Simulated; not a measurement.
**WCl+ (quintet): PBE, BLYP, r2SCAN, B97M-V, PBE0, B3LYP, wB97M-V, B2PLYP over vertical gaps between states, def2-QZVPP**

Aim: run WCl+ (quintet) with these functionals over vertical gaps between states, and hold them against the top wave-function level at the same points.

Program: an electronic-structure code, Gaussian basis. Level of theory: def2-QZVPP, all electrons in the functionals, frozen cores in the correlation of double hybrids and RPA. These are calculated values, not measurements.

Plan: PBE, BLYP, r2SCAN, B97M-V, PBE0, B3LYP, wB97M-V, B2PLYP, at charge 1, quintet; charge 1, triplet; charge 1, septet.

### Step 1. The system

The geometry is a PBE0/def2-TZVP stationary point (not a proven minimum). No spin-orbit coupling is included. Elements past krypton take def2 core potentials.

2 atoms, charge 1, spin multiplicity 5.

Atoms are counted from 1 here; the program's logs count them from 0.

Bond lengths: W1–Cl2 2.156 Å.

No dispersion term is added; B97M-V, wB97M-V hold VV10 nonlocal correlation. B3LYP takes the VWN-RPA correlation.

The geometry shown and the zero of energy belong to the point charge 1, quintet. The yardstick, UCCSD(T), and other wave-function levels (R restricted, U unrestricted, valence and pair active spaces) come from earlier runs.

### Step 2. PBE, charge 1, quintet

Contents of in.yaml:

```yaml
crystal:
  periodic: [false, false, false]
  atoms:
    - {symbol: W, position_ang: [0.000000, 0.000000, 0.000000]}
    - {symbol: Cl, position_ang: [0.000000, 0.000000, 2.156200]}
basis:
  gaussian: {orbitals: "def2-QZVPP.json"}
total_charge: 1
magnetization: {spin_polarized: true, initial_magnetization: 4}
hamiltonian: {xc: {name: PBE}}
output: {orbitals: {seedname: orbitals}}
```

Run with:

```bash
dft run in.yaml --threads 2 --pin off --events-out ev --progress --plain --max-ram 24576MiB --backend cuda --devices 0, --max-vram 18GiB
```

Output:

```text
Functional definition: PBE
  name "PBE"
  cite "Perdew, Burke & Ernzerhof, Phys. Rev. Lett. 77, 3865 (1996) doi:10.1103/PhysRevLett.77.3865"
  parent pbe
  parameter kappa = 0.804
  parameter beta = 0.06672455060314922
  exchange = pbe_x(kappa = kappa, mu = beta*pi^2/3)
  correlation = pbe_c(beta = beta)
749 factors; their error is unknown
mean field evaluation 1: about -14328.1840 eV, gradient 3.6e1 eV
mean field evaluation 2: about -14254.5026 eV, gradient 1.1e2 eV
mean field evaluation 4: about -14333.0981 eV, gradient 2.0e1 eV
mean field evaluation 8: about -14335.1717 eV, gradient 4.6e-2 eV
mean field evaluation 16: about -14335.1692 eV, gradient 7.9e-5 eV
mean field evaluation 32: about -14334.3599 eV, gradient 1.7e-5 eV
mean field evaluation 64: about -14334.3586 eV, gradient 2.9e-1 eV
mean field evaluation 96: about -14335.1540 eV, gradient 1.8e0 eV
mean field -14335.16924703 eV, -526.8077531015 hartree, gradient 1.8e-5 eV, S^2 6.028618; 9 other end points of the search recorded, 0 dependent functions left out
reference -14335.16928489 eV, -526.8077544931 hartree; 17, 13 occupied and 134, 138 virtual orbitals, 749 factors
Total energy: -14335.16928489 eV, -526.8077544931 hartree
```

Wall time 5.5 s (1 × H100 (card shared with other runs) with 2 threads of AMD EPYC 7R13, shared host); peak host memory 0.8 GiB.

From the report: ⟨S²⟩ of the determinant 6.029 (pure quintet: 6.00).

### Step 3. PBE, charge 1, triplet

in.yaml, as its differences from that of step 2:

```diff
@@ -8,3 +8,3 @@
 total_charge: 1
-magnetization: {spin_polarized: true, initial_magnetization: 4}
+magnetization: {spin_polarized: true, initial_magnetization: 2}
 hamiltonian: {xc: {name: PBE}}
```

Launched as before.

Output, cut to the lines that bear on the results:

```text
Functional definition: PBE
  name "PBE"
  cite "Perdew, Burke & Ernzerhof, Phys. Rev. Lett. 77, 3865 (1996) doi:10.1103/PhysRevLett.77.3865"
  parent pbe
[...]
749 factors; their error is unknown
[...]
mean field -14334.40856303 eV, -526.7797984803 hartree, gradient 4.1e-6 eV, S^2 2.939874; 25 other end points of the search recorded, 0 dependent functions left out
reference -14334.40859751 eV, -526.7797997475 hartree; 16, 14 occupied and 135, 137 virtual orbitals, 749 factors
Total energy: -14334.40859751 eV, -526.7797997475 hartree
```

Run time: 16 s. Hardware: 1 × H100 (card shared with other runs) with 2 threads of AMD EPYC 7R13, shared host; peak host memory 0.84 GiB.

From the report: ⟨S²⟩ of the determinant 2.940 (pure triplet: 2.00). The determinant of PBE (⟨S²⟩ 2.94) is far from a pure spin state, so its energy mixes those of several spin states; that is harmless only where they are near-degenerate.

From charge 1, quintet: +73.4 kJ/mol.

### Step 4. PBE, charge 1, septet

in.yaml, as its differences from that of step 3:

```diff
@@ -8,3 +8,3 @@
 total_charge: 1
-magnetization: {spin_polarized: true, initial_magnetization: 2}
+magnetization: {spin_polarized: true, initial_magnetization: 6}
 hamiltonian: {xc: {name: PBE}}
```

Same command.

Output:

```text
Functional definition: PBE
  name "PBE"
  cite "Perdew, Burke & Ernzerhof, Phys. Rev. Lett. 77, 3865 (1996) doi:10.1103/PhysRevLett.77.3865"
  parent pbe
  parameter kappa = 0.804
  parameter beta = 0.06672455060314922
  exchange = pbe_x(kappa = kappa, mu = beta*pi^2/3)
  correlation = pbe_c(beta = beta)
749 factors; their error is unknown
mean field evaluation 1: about -14326.4865 eV, gradient 3.2e1 eV
mean field evaluation 2: about -14322.6265 eV, gradient 4.3e1 eV
mean field evaluation 4: about -14331.2062 eV, gradient 3.1e0 eV
mean field evaluation 8: about -14331.2459 eV, gradient 5.9e-2 eV
mean field evaluation 16: about -14329.7894 eV, gradient 8.5e0 eV
mean field evaluation 32: about -14329.7894 eV, gradient 8.5e0 eV
mean field evaluation 64: about -14330.1422 eV, gradient 2.6e-1 eV
mean field -14331.24591064 eV, -526.6635731485 hartree, gradient 4.6e-5 eV, S^2 12.006466; 6 other end points of the search recorded, 0 dependent functions left out
reference -14331.24595230 eV, -526.6635746797 hartree; 18, 12 occupied and 133, 139 virtual orbitals, 749 factors
Total energy: -14331.24595230 eV, -526.6635746797 hartree
```

It took 3.8 s on 1 × H100 (card shared with other runs) with 2 threads of AMD EPYC 7R13, shared host; peak host memory 0.8 GiB.

From the report: ⟨S²⟩ of the determinant 12.006 (pure septet: 12.00).

From charge 1, quintet: +378.5 kJ/mol.

### Step 5. BLYP, charge 1, quintet

in.yaml, as its differences from that of step 4:

```diff
@@ -8,4 +8,3 @@
 total_charge: 1
-magnetization: {spin_polarized: true, initial_magnetization: 6}
-hamiltonian: {xc: {name: PBE}}
-output: {orbitals: {seedname: orbitals}}
+magnetization: {spin_polarized: true, initial_magnetization: 4}
+hamiltonian: {xc: {name: BLYP}}
```

Launched as before.

Output, cut to the lines that bear on the results:

```text
Functional definition: BLYP
  name "BLYP"
  cite "Becke, Phys. Rev. A 38, 3098 (1988) doi:10.1103/PhysRevA.38.3098"
  cite "Lee, Yang & Parr, Phys. Rev. B 37, 785 (1988) doi:10.1103/PhysRevB.37.785"
[...]
749 factors; their error is unknown
[...]
mean field -14338.84715764 eV, -526.9429138236 hartree, gradient 2.8e-5 eV, S^2 6.016480; 10 other end points of the search recorded, 0 dependent functions left out
reference -14338.84741440 eV, -526.9429232592 hartree; 17, 13 occupied and 134, 138 virtual orbitals, 749 factors
Total energy: -14338.84741440 eV, -526.9429232592 hartree
```

Wall time 5.5 s (1 × H100 (card shared with other runs) with 2 threads of AMD EPYC 7R13, shared host); peak host memory 0.8 GiB.

From the report: ⟨S²⟩ of the determinant 6.016 (pure quintet: 6.00).

### Step 6. BLYP, charge 1, triplet

in.yaml, as its differences from that of step 5:

```diff
@@ -8,3 +8,3 @@
 total_charge: 1
-magnetization: {spin_polarized: true, initial_magnetization: 4}
+magnetization: {spin_polarized: true, initial_magnetization: 2}
 hamiltonian: {xc: {name: BLYP}}
```

Same command.

Output, cut to the lines that bear on the results:

```text
Functional definition: BLYP
  name "BLYP"
  cite "Becke, Phys. Rev. A 38, 3098 (1988) doi:10.1103/PhysRevA.38.3098"
  cite "Lee, Yang & Parr, Phys. Rev. B 37, 785 (1988) doi:10.1103/PhysRevB.37.785"
[...]
749 factors; their error is unknown
[...]
mean field -14338.29129088 eV, -526.9224860971 hartree, gradient 5.3e-6 eV, S^2 2.909089; 27 other end points of the search recorded, 0 dependent functions left out
reference -14338.29154574 eV, -526.9224954630 hartree; 16, 14 occupied and 135, 137 virtual orbitals, 749 factors
Total energy: -14338.29154574 eV, -526.9224954630 hartree
```

It took 19 s on 1 × H100 (card shared with other runs) with 2 threads of AMD EPYC 7R13, shared host; peak host memory 0.84 GiB.

From the report: ⟨S²⟩ of the determinant 2.909 (pure triplet: 2.00). The determinant of BLYP (⟨S²⟩ 2.91) is far from a pure spin state, so its energy mixes those of several spin states; that is harmless only where they are near-degenerate.

From charge 1, quintet: +53.6 kJ/mol.

### Step 7. BLYP, charge 1, septet

in.yaml, as its differences from that of step 6:

```diff
@@ -8,3 +8,3 @@
 total_charge: 1
-magnetization: {spin_polarized: true, initial_magnetization: 2}
+magnetization: {spin_polarized: true, initial_magnetization: 6}
 hamiltonian: {xc: {name: BLYP}}
```

Same command.

Output, cut to the lines that bear on the results:

```text
Functional definition: BLYP
  name "BLYP"
  cite "Becke, Phys. Rev. A 38, 3098 (1988) doi:10.1103/PhysRevA.38.3098"
  cite "Lee, Yang & Parr, Phys. Rev. B 37, 785 (1988) doi:10.1103/PhysRevB.37.785"
[...]
749 factors; their error is unknown
[...]
mean field -14334.74176347 eV, -526.7920433704 hartree, gradient 1.1e-5 eV, S^2 12.004276; 5 other end points of the search recorded, 0 dependent functions left out
reference -14334.74202591 eV, -526.7920530151 hartree; 18, 12 occupied and 133, 139 virtual orbitals, 749 factors
Total energy: -14334.74202591 eV, -526.7920530151 hartree
```

Run time: 2.5 s. Hardware: 1 × H100 (card shared with other runs) with 2 threads of AMD EPYC 7R13, shared host; peak host memory 0.8 GiB.

From the report: ⟨S²⟩ of the determinant 12.004 (pure septet: 12.00).

From charge 1, quintet: +396.1 kJ/mol.

### Step 8. r2SCAN, charge 1, quintet

in.yaml, as its differences from that of step 7:

```diff
@@ -8,3 +8,3 @@
 total_charge: 1
-magnetization: {spin_polarized: true, initial_magnetization: 6}
-hamiltonian: {xc: {name: BLYP}}
+magnetization: {spin_polarized: true, initial_magnetization: 4}
+hamiltonian: {xc: {name: r2SCAN}}
```

Same command.

Output, cut to the lines that bear on the results:

```text
Functional definition: r2SCAN
  name "r2SCAN"
  cite "Furness, Kaplan, Ning, Perdew & Sun, J. Phys. Chem. Lett. 11, 8208 (2020) doi:10.1021/acs.jpclett.0c02405"
  cite "Furness, Kaplan, Ning, Perdew & Sun, J. Phys. Chem. Lett. 11, 9248 (2020) doi:10.1021/acs.jpclett.0c03077"
  parent r2scan
[...]
749 factors; their error is unknown
[...]
mean field -14339.64267116 eV, -526.9721484063 hartree, gradient 4.3e-5 eV, S^2 6.036575; 13 other end points of the search recorded, 0 dependent functions left out
reference -14339.64268363 eV, -526.9721488645 hartree; 17, 13 occupied and 134, 138 virtual orbitals, 749 factors
Total energy: -14339.64268363 eV, -526.9721488645 hartree
```

Wall time 8.5 s (1 × H100 (card shared with other runs) with 2 threads of AMD EPYC 7R13, shared host); peak host memory 0.86 GiB.

From the report: ⟨S²⟩ of the determinant 6.037 (pure quintet: 6.00).

### Step 9. r2SCAN, charge 1, triplet

in.yaml, as its differences from that of step 8:

```diff
@@ -8,3 +8,3 @@
 total_charge: 1
-magnetization: {spin_polarized: true, initial_magnetization: 4}
+magnetization: {spin_polarized: true, initial_magnetization: 2}
 hamiltonian: {xc: {name: r2SCAN}}
```

Same command.

Output, cut to the lines that bear on the results:

```text
Functional definition: r2SCAN
  name "r2SCAN"
  cite "Furness, Kaplan, Ning, Perdew & Sun, J. Phys. Chem. Lett. 11, 8208 (2020) doi:10.1021/acs.jpclett.0c02405"
  cite "Furness, Kaplan, Ning, Perdew & Sun, J. Phys. Chem. Lett. 11, 9248 (2020) doi:10.1021/acs.jpclett.0c03077"
  parent r2scan
[...]
749 factors; their error is unknown
[...]
mean field -14338.82207175 eV, -526.9419919340 hartree, gradient 5.1e-6 eV, S^2 2.967316; 11 other end points of the search recorded, 0 dependent functions left out
reference -14338.82208400 eV, -526.9419923842 hartree; 16, 14 occupied and 135, 137 virtual orbitals, 749 factors
Total energy: -14338.82208400 eV, -526.9419923842 hartree
```

Run time: 16 s. Hardware: 1 × H100 (card shared with other runs) with 2 threads of AMD EPYC 7R13, shared host; peak host memory 0.88 GiB.

From the report: ⟨S²⟩ of the determinant 2.967 (pure triplet: 2.00). The determinant of r2SCAN (⟨S²⟩ 2.97) is far from a pure spin state, so its energy mixes those of several spin states; that is harmless only where they are near-degenerate.

From charge 1, quintet: +79.2 kJ/mol.

### Step 10. r2SCAN, charge 1, septet

in.yaml, as its differences from that of step 9:

```diff
@@ -8,3 +8,3 @@
 total_charge: 1
-magnetization: {spin_polarized: true, initial_magnetization: 2}
+magnetization: {spin_polarized: true, initial_magnetization: 6}
 hamiltonian: {xc: {name: r2SCAN}}
```

The command is unchanged.

Output:

```text
Functional definition: r2SCAN
  name "r2SCAN"
  cite "Furness, Kaplan, Ning, Perdew & Sun, J. Phys. Chem. Lett. 11, 8208 (2020) doi:10.1021/acs.jpclett.0c02405"
  cite "Furness, Kaplan, Ning, Perdew & Sun, J. Phys. Chem. Lett. 11, 9248 (2020) doi:10.1021/acs.jpclett.0c03077"
  parent r2scan
  parameter k0 = 0.174
  parameter k1 = 0.065
  parameter a1 = 4.9479
  exchange = r2scan_x(k0 = k0, k1 = k1, a1 = a1)
  correlation = r2scan_c
749 factors; their error is unknown
mean field evaluation 1: about -14331.6841 eV, gradient 3.0e1 eV
mean field evaluation 2: about -14330.7913 eV, gradient 3.5e1 eV
mean field evaluation 4: about -14335.8655 eV, gradient 2.4e0 eV
mean field evaluation 8: about -14335.8879 eV, gradient 1.5e-1 eV
mean field evaluation 16: about -14335.4727 eV, gradient 8.5e0 eV
mean field -14335.88790662 eV, -526.8341633544 hartree, gradient 3.3e-5 eV, S^2 12.011984; 2 other end points of the search recorded, 0 dependent functions left out
reference -14335.88792009 eV, -526.8341638496 hartree; 18, 12 occupied and 133, 139 virtual orbitals, 749 factors
Total energy: -14335.88792009 eV, -526.8341638496 hartree
```

Run time: 2.4 s. Hardware: 1 × H100 (card shared with other runs) with 2 threads of AMD EPYC 7R13, shared host; peak host memory 0.83 GiB.

From the report: ⟨S²⟩ of the determinant 12.012 (pure septet: 12.00).

From charge 1, quintet: +362.3 kJ/mol.

### Step 11. B97M-V, charge 1, quintet

in.yaml, as its differences from that of step 10:

```diff
@@ -8,3 +8,3 @@
 total_charge: 1
-magnetization: {spin_polarized: true, initial_magnetization: 6}
-hamiltonian: {xc: {name: r2SCAN}}
+magnetization: {spin_polarized: true, initial_magnetization: 4}
+hamiltonian: {xc: {name: B97M-V}}
```

Launched as before.

Output, cut to the lines that bear on the results:

```text
Functional definition: B97M-V
  name "B97M-V"
  cite "Mardirossian & Head-Gordon, J. Chem. Phys. 142, 074111 (2015) doi:10.1063/1.4907719"
  cite "Becke, J. Chem. Phys. 107, 8554 (1997) doi:10.1063/1.475007"
  cite "Vydrov & Van Voorhis, J. Chem. Phys. 133, 244103 (2010) doi:10.1063/1.3521275"
  # Of w^i u^j: cxij and so on, Table III.
[...]
  gx(w, u) = cx00 + cx01*u + cx02*u^2 + (cx10 + cx11*u)*w
  gss(w, u) = css00 + css02*u^2 + css10*w + (css32*w^3 + css42*w^4)*u^2
  gos(w, u) = cos00 + cos01*u + cos03*u^3 + cos10*w + cos32*w^3*u^2
[...]
      + integral(e_c_pw_mod_opposite_spin*gos(b97_w_opposite, b97_u_opposite)) + vv10(b, c)
749 factors; their error is unknown
[...]
mean field -14335.98428582 eV, -526.8377052248 hartree, gradient 7.9e-6 eV, S^2 6.035844; 15 other end points of the search recorded, 0 dependent functions left out
reference -14335.98434164 eV, -526.8377072761 hartree; 17, 13 occupied and 134, 138 virtual orbitals, 749 factors
Total energy: -14335.98434164 eV, -526.8377072761 hartree
```

It took 12 s on 1 × H100 (card shared with other runs) with 2 threads of AMD EPYC 7R13, shared host; peak host memory 0.92 GiB.

From the report: ⟨S²⟩ of the determinant 6.036 (pure quintet: 6.00).

### Step 12. B97M-V, charge 1, triplet

in.yaml, as its differences from that of step 11:

```diff
@@ -8,3 +8,3 @@
 total_charge: 1
-magnetization: {spin_polarized: true, initial_magnetization: 4}
+magnetization: {spin_polarized: true, initial_magnetization: 2}
 hamiltonian: {xc: {name: B97M-V}}
```

The command is unchanged.

Output, cut to the lines that bear on the results:

```text
Functional definition: B97M-V
  name "B97M-V"
  cite "Mardirossian & Head-Gordon, J. Chem. Phys. 142, 074111 (2015) doi:10.1063/1.4907719"
  cite "Becke, J. Chem. Phys. 107, 8554 (1997) doi:10.1063/1.475007"
  cite "Vydrov & Van Voorhis, J. Chem. Phys. 133, 244103 (2010) doi:10.1063/1.3521275"
  # Of w^i u^j: cxij and so on, Table III.
[...]
  gx(w, u) = cx00 + cx01*u + cx02*u^2 + (cx10 + cx11*u)*w
  gss(w, u) = css00 + css02*u^2 + css10*w + (css32*w^3 + css42*w^4)*u^2
  gos(w, u) = cos00 + cos01*u + cos03*u^3 + cos10*w + cos32*w^3*u^2
[...]
      + integral(e_c_pw_mod_opposite_spin*gos(b97_w_opposite, b97_u_opposite)) + vv10(b, c)
749 factors; their error is unknown
[...]
mean field -14334.98260475 eV, -526.8008941245 hartree, gradient 8.4e-6 eV, S^2 2.862686; 8 other end points of the search recorded, 0 dependent functions left out
reference -14334.98265650 eV, -526.8008960262 hartree; 16, 14 occupied and 135, 137 virtual orbitals, 749 factors
Total energy: -14334.98265650 eV, -526.8008960262 hartree
```

Wall time 30 s (1 × H100 (card shared with other runs) with 2 threads of AMD EPYC 7R13, shared host); peak host memory 0.96 GiB.

From the report: ⟨S²⟩ of the determinant 2.863 (pure triplet: 2.00). The determinant of B97M-V (⟨S²⟩ 2.86) is far from a pure spin state, so its energy mixes those of several spin states; that is harmless only where they are near-degenerate.

From charge 1, quintet: +96.6 kJ/mol.

### Step 13. B97M-V, charge 1, septet

in.yaml, as its differences from that of step 12:

```diff
@@ -8,3 +8,3 @@
 total_charge: 1
-magnetization: {spin_polarized: true, initial_magnetization: 2}
+magnetization: {spin_polarized: true, initial_magnetization: 6}
 hamiltonian: {xc: {name: B97M-V}}
```

Launched as before.

Output, cut to the lines that bear on the results:

```text
Functional definition: B97M-V
  name "B97M-V"
  cite "Mardirossian & Head-Gordon, J. Chem. Phys. 142, 074111 (2015) doi:10.1063/1.4907719"
  cite "Becke, J. Chem. Phys. 107, 8554 (1997) doi:10.1063/1.475007"
  cite "Vydrov & Van Voorhis, J. Chem. Phys. 133, 244103 (2010) doi:10.1063/1.3521275"
  # Of w^i u^j: cxij and so on, Table III.
[...]
  gx(w, u) = cx00 + cx01*u + cx02*u^2 + (cx10 + cx11*u)*w
  gss(w, u) = css00 + css02*u^2 + css10*w + (css32*w^3 + css42*w^4)*u^2
  gos(w, u) = cos00 + cos01*u + cos03*u^3 + cos10*w + cos32*w^3*u^2
[...]
      + integral(e_c_pw_mod_opposite_spin*gos(b97_w_opposite, b97_u_opposite)) + vv10(b, c)
749 factors; their error is unknown
[...]
mean field -14332.09747887 eV, -526.6948677039 hartree, gradient 1.2e-5 eV, S^2 12.008659; 2 other end points of the search recorded, 0 dependent functions left out
reference -14332.09754155 eV, -526.6948700073 hartree; 18, 12 occupied and 133, 139 virtual orbitals, 749 factors
Total energy: -14332.09754155 eV, -526.6948700073 hartree
```

Wall time 2.7 s (1 × H100 (card shared with other runs) with 2 threads of AMD EPYC 7R13, shared host); peak host memory 0.91 GiB.

From the report: ⟨S²⟩ of the determinant 12.009 (pure septet: 12.00).

From charge 1, quintet: +375.0 kJ/mol.

### Step 14. PBE0, charge 1, quintet

in.yaml, as its differences from that of step 13:

```diff
@@ -8,3 +8,4 @@
 total_charge: 1
-magnetization: {spin_polarized: true, initial_magnetization: 6}
-hamiltonian: {xc: {name: B97M-V}}
+magnetization: {spin_polarized: true, initial_magnetization: 4}
+hamiltonian: {xc: {name: PBE0}}
+output: {orbitals: {seedname: orbitals}}
```

Launched as before.

Output:

```text
Functional definition: PBE0
  name "PBE0"
  cite "Adamo & Barone, J. Chem. Phys. 110, 6158 (1999) doi:10.1063/1.478522"
  cite "Perdew, Burke & Ernzerhof, Phys. Rev. Lett. 77, 3865 (1996) doi:10.1103/PhysRevLett.77.3865"
  parent pbe
  parameter a = 0.25
  parameter kappa = 0.804
  parameter beta = 0.06672455060314922
  exchange = (1 - a)*pbe_x(kappa = kappa, mu = beta*pi^2/3) + a*exact_x
  correlation = pbe_c(beta = beta)
840 factors; their error is unknown
mean field evaluation 1: about -14329.3436 eV, gradient 3.2e1 eV
mean field evaluation 2: about -14294.0214 eV, gradient 8.9e1 eV
mean field evaluation 4: about -14334.0912 eV, gradient 5.1e0 eV
mean field evaluation 8: about -14334.2411 eV, gradient 1.7e-1 eV
mean field evaluation 16: about -14334.3068 eV, gradient 8.4e-1 eV
mean field evaluation 32: about -14334.6233 eV, gradient 2.2e0 eV
mean field -14334.98930210 eV, -526.8011402475 hartree, gradient 1.7e-5 eV, S^2 6.029976; 7 other end points of the search recorded, 0 dependent functions left out
reference -14334.98932987 eV, -526.8011412681 hartree; 17, 13 occupied and 134, 138 virtual orbitals, 840 factors
Total energy: -14334.98932987 eV, -526.8011412681 hartree
```

It took 4 s on 1 × H100 (card shared with other runs) with 2 threads of AMD EPYC 7R13, shared host; peak host memory 0.84 GiB.

From the report: ⟨S²⟩ of the determinant 6.030 (pure quintet: 6.00).

### Step 15. PBE0, charge 1, triplet

in.yaml, as its differences from that of step 14:

```diff
@@ -8,3 +8,3 @@
 total_charge: 1
-magnetization: {spin_polarized: true, initial_magnetization: 4}
+magnetization: {spin_polarized: true, initial_magnetization: 2}
 hamiltonian: {xc: {name: PBE0}}
```

The command is unchanged.

Output, cut to the lines that bear on the results:

```text
Functional definition: PBE0
  name "PBE0"
  cite "Adamo & Barone, J. Chem. Phys. 110, 6158 (1999) doi:10.1063/1.478522"
  cite "Perdew, Burke & Ernzerhof, Phys. Rev. Lett. 77, 3865 (1996) doi:10.1103/PhysRevLett.77.3865"
  parent pbe
[...]
840 factors; their error is unknown
[...]
mean field -14334.13081521 eV, -526.7695914360 hartree, gradient 8.8e-6 eV, S^2 2.963173; 14 other end points of the search recorded, 0 dependent functions left out
reference -14334.13084062 eV, -526.7695923701 hartree; 16, 14 occupied and 135, 137 virtual orbitals, 840 factors
Total energy: -14334.13084062 eV, -526.7695923701 hartree
```

Wall time 6.5 s (1 × H100 (card shared with other runs) with 2 threads of AMD EPYC 7R13, shared host); peak host memory 0.85 GiB.

From the report: ⟨S²⟩ of the determinant 2.963 (pure triplet: 2.00). The determinant of PBE0 (⟨S²⟩ 2.96) is far from a pure spin state, so its energy mixes those of several spin states; that is harmless only where they are near-degenerate.

From charge 1, quintet: +82.8 kJ/mol.

[end of part 1 of 2]
